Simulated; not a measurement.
# WH₄ (septet): one geometry, many settings

Aim: run WH₄ (septet) at one geometry under a spread of methods and options, and see what each costs and gives.

Method: the settings change from run to run; program: unnamed code, Gaussian basis.

21 further runs of the same task are left out: 3 for a known fault of the program, 6 that didn't finish, 12 set aside as unsound or not needed.

## 1. What is computed

The geometry is a PBE0/def2-TZVP stationary point (not a proven minimum). No spin-orbit coupling is included. Elements past krypton take def2 core potentials.

5 atoms, charge 0, spin multiplicity 7.

Atoms are counted from 1 here; the program's logs count them from 0.

Bond lengths: W1–H2 1.806 Å, W1–H3 1.806 Å, W1–H4 1.806 Å, W1–H5 1.806 Å. Angles: H2–W1–H3 90.0°, H2–W1–H4 90.0°, H2–W1–H5 180.0°, H3–W1–H4 180.0°, H3–W1–H5 90.0°, H4–W1–H5 90.0°.

## 2. CCSD/def2-SVP

Contents of in.yaml:

```yaml
crystal:
  periodic: [false, false, false]
  atoms:
    - {symbol: W, position_ang: [0.000000, 0.000000, 0.000000]}
    - {symbol: H, position_ang: [-0.007297, 1.280271, 1.274036]}
    - {symbol: H, position_ang: [-0.009498, -1.274056, 1.280237]}
    - {symbol: H, position_ang: [0.009498, 1.274056, -1.280237]}
    - {symbol: H, position_ang: [0.007297, -1.280271, -1.274036]}
basis:
  gaussian: {orbitals: def2-SVP}
magnetization: {spin_polarized: false, initial_magnetization: 6}
hamiltonian: {xc: {name: PBE}}
correlation: {method: ccsd, electrons: all}
scf: {lower_state_search: light}
```

Run with:

```sh
dft run in.yaml --threads 1 --pin off --events-out ev --progress --plain --max-ram 2393MiB
```

Output:

```text
Functional definition: PBE
  name "PBE"
  cite "Perdew, Burke & Ernzerhof, Phys. Rev. Lett. 77, 3865 (1996) doi:10.1103/PhysRevLett.77.3865"
  parent pbe
  parameter kappa = 0.804
  parameter beta = 0.06672455060314922
  exchange = pbe_x(kappa = kappa, mu = beta*pi^2/3)
  correlation = pbe_c(beta = beta)
529 factors; integrals over basis functions are off by at most 1.1e-3 eV
mean field evaluation 1: about -1881.9735 eV, gradient 1.8e1 eV
mean field evaluation 2: about -1881.9715 eV, gradient 1.8e1 eV
mean field evaluation 4: about -1883.2738 eV, gradient 6.6e-1 eV
mean field evaluation 8: about -1883.2757 eV, gradient 2.4e-3 eV
mean field evaluation 16: about -1879.1071 eV, gradient 4.3e0 eV
mean field -1883.27573485 eV, -69.2091067257 hartree, gradient 2.6e-6 eV, S^2 12.000000; 0 other end points of the search recorded, 0 dependent functions left out
mean field evaluation 32: about -1862.0316 eV, gradient 1.9e0 eV
mean field evaluation 64: about -1862.1825 eV, gradient 4.0e-2 eV
mean field evaluation 96: about -1862.1826 eV, gradient 1.5e-2 eV
reference -1861.28007758 eV, -68.4007812301 hartree; 12, 6 occupied and 40, 46 virtual orbitals, 529 factors
second order -8.82734930 eV of doubles, -0.48830730 eV of singles
cycle   1  -8.77309065 eV  change    5.5e-1 eV  update   7.9e-2
cycle   2  -9.05882524 eV  change   -2.9e-1 eV  update   2.8e-2
cycle   3  -9.11032391 eV  change   -5.1e-2 eV  update   1.2e-2
cycle   4  -9.11022140 eV  change    1.0e-4 eV  update   4.0e-3
cycle   5  -9.11058561 eV  change   -3.6e-4 eV  update   1.4e-3
cycle   6  -9.11066073 eV  change   -7.5e-5 eV  update   3.9e-4
cycle   7  -9.11073175 eV  change   -7.1e-5 eV  update   1.1e-4
cycle   8  -9.11078150 eV  change   -5.0e-5 eV  update   3.6e-5
cycle   9  -9.11078102 eV  change    4.8e-7 eV  update   1.1e-5
Total energy: -1870.39085860 eV, -68.7355962570 hartree
```

It took 3.3 s on 1 thread of Arm Neoverse V2, shared host.

From the report: correlation -9.1108 eV; T1 0.015; largest double amplitude 0.06. The orbitals are Kohn-Sham ones, so correlation energy and T1 don't compare with those on Hartree-Fock orbitals.

## 3. CCSD/def2-SVP

in.yaml, as its differences from that of step 2:

```diff
@@ -11,4 +11,3 @@
 magnetization: {spin_polarized: false, initial_magnetization: 6}
-hamiltonian: {xc: {name: PBE}}
-correlation: {method: ccsd, electrons: all}
-scf: {lower_state_search: light}
+hamiltonian: {xc: {name: B3LYP}}
+correlation: {method: ccsd, electrons: outside_noble_gas}
```

The command is unchanged.

Output (excerpt; [...] marks lines left out):

```text
Functional definition: B3LYP
  name "B3LYP"
  cite "Stephens, Devlin, Chabalowski & Frisch, J. Phys. Chem. 98, 11623 (1994) doi:10.1021/j100096a001"
  cite "Becke, Phys. Rev. A 38, 3098 (1988) doi:10.1103/PhysRevA.38.3098"
  cite "Lee, Yang & Parr, Phys. Rev. B 37, 785 (1988) doi:10.1103/PhysRevB.37.785"
  cite "Vosko, Wilk & Nusair, Can. J. Phys. 58, 1200 (1980) doi:10.1139/p80-159"
[...]
529 factors; integrals over basis functions are off by at most 1.1e-3 eV
[...]
mean field -1883.04625721 eV, -69.2006735780 hartree, gradient 7.3e-6 eV, S^2 12.000000; 0 other end points of the search recorded, 0 dependent functions left out
[...]
4 core orbitals not correlated: weight in the atoms' cores, before any rotation towards them, 0.999 or more for the frozen orbitals, at most 0.001 for the correlated occupied ones
reference -1861.39726997 eV, -68.4050879709 hartree; 8, 2 occupied and 40, 46 virtual orbitals, 529 factors
second order -4.91867297 eV of doubles, -0.29671887 eV of singles
cycle   1  -5.35577155 eV  change   -1.3e-1 eV  update   6.4e-2
[...]
cycle  10  -5.57152757 eV  change   -1.1e-6 eV  update   7.8e-6
Total energy: -1866.96879754 eV, -68.6098378328 hartree
```

Wall time 3.1 s (1 thread of Arm Neoverse V2, shared host).

From the report: correlation -5.5715 eV; T1 0.017; largest double amplitude 0.06. The orbitals are Kohn-Sham ones, so correlation energy and T1 don't compare with those on Hartree-Fock orbitals.

## 4. CCSD on UHF/def2-SVP

in.yaml, as its differences from that of step 3:

```diff
@@ -9,5 +9,5 @@
 basis:
-  gaussian: {orbitals: def2-SVP}
-magnetization: {spin_polarized: false, initial_magnetization: 6}
-hamiltonian: {xc: {name: B3LYP}}
+  gaussian: {orbitals: def2-SVP, fitting: {mean_field: def2-universal-jkfit}}
+magnetization: {spin_polarized: true, initial_magnetization: 6}
 correlation: {method: ccsd, electrons: outside_noble_gas}
+output: {forces: true}
```

Launched as before.

Output (excerpt; [...] marks lines left out):

```text
Functional definition: HF
  name "HF"
  cite "Fock, Z. Phys. 61, 126 (1930) doi:10.1007/BF01340294"
  parent pbe
[...]
299 factors; integrals over basis functions are off by at most 3.6e-1 eV
[...]
mean field -1862.18178198 eV, -68.4339182557 hartree, gradient 2.5e-6 eV, S^2 12.014479; 20 other end points of the search recorded, 0 dependent functions left out
determinant -1862.18178198 eV, -68.4339182557 hartree, with singles and doubles -1866.99863424 eV, -68.6109343112 hartree
determinant -1862.08291434 eV, -68.4302849370 hartree, with singles and doubles -1867.10449556 eV, -68.6148246431 hartree
determinant -1861.61732552 eV, -68.4131748633 hartree, with singles and doubles -1865.26172106 eV, -68.5471039292 hartree
determinant -1861.59981666 eV, -68.4125314246 hartree, with singles and doubles -1865.19149578 eV, -68.5445231976 hartree
[...]
4 core orbitals not correlated: weight in the atoms' cores, before any rotation towards them, 0.999 or more for the frozen orbitals, at most 0.001 for the correlated occupied ones
reference -1862.08291434 eV, -68.4302849370 hartree; 8, 2 occupied and 40, 46 virtual orbitals, 299 factors
second order -4.25859695 eV of doubles, -0.00000000 eV of singles
cycle   1  -5.02200420 eV  change    7.2e-7 eV  update   1.2e-6
[...]
Total energy: -1867.10491854 eV, -68.6148401872 hartree
Atom 0 at     0.000000     0.000000     0.000000 Å, force     0.000000     0.000001    -0.000001 eV/Å
Atom 1 at    -0.007297     1.280271     1.274036 Å, force    -0.000443     0.077685     0.077306 eV/Å
Atom 2 at    -0.009498    -1.274056     1.280237 Å, force    -0.000576    -0.077307     0.077682 eV/Å
Atom 3 at     0.009498     1.274056    -1.280237 Å, force     0.000576     0.077306    -0.077681 eV/Å
Atom 4 at     0.007297    -1.280271    -1.274036 Å, force     0.000443    -0.077685    -0.077307 eV/Å
Dipole moment:    -0.000000    -0.000000     0.000000 e Å
```

Run time: 7.5 s. Hardware: 1 thread of Arm Neoverse V2, shared host.

From the report: ⟨S²⟩ of the determinant 12.076 (pure septet: 12.00); correlation -5.0220 eV; T1 0.030; largest double amplitude 0.06.

## 5. The runs in one table

```
                            level         correlated  functions  energy (eV)   time
  CCSD/def2-SVP (on PBE orbitals)                all         52   -1870.3909  3.3 s
CCSD/def2-SVP (on B3LYP orbitals)  outside noble gas         52   -1866.9688  3.1 s
             CCSD on UHF/def2-SVP  outside noble gas         52   -1867.1049  7.5 s
```

## 6. Results

```
quantity                                     value
    runs                                         3
quickest  CCSD/def2-SVP (on B3LYP orbitals), 3.1 s
 slowest               CCSD on UHF/def2-SVP, 7.5 s
```

Total energies in different bases, with other cores or another treatment of relativity can't be set against each other. CCSD on UHF/def2-SVP took 2 times as long as CCSD/def2-SVP (on B3LYP orbitals); the jobs differ in more than the method.
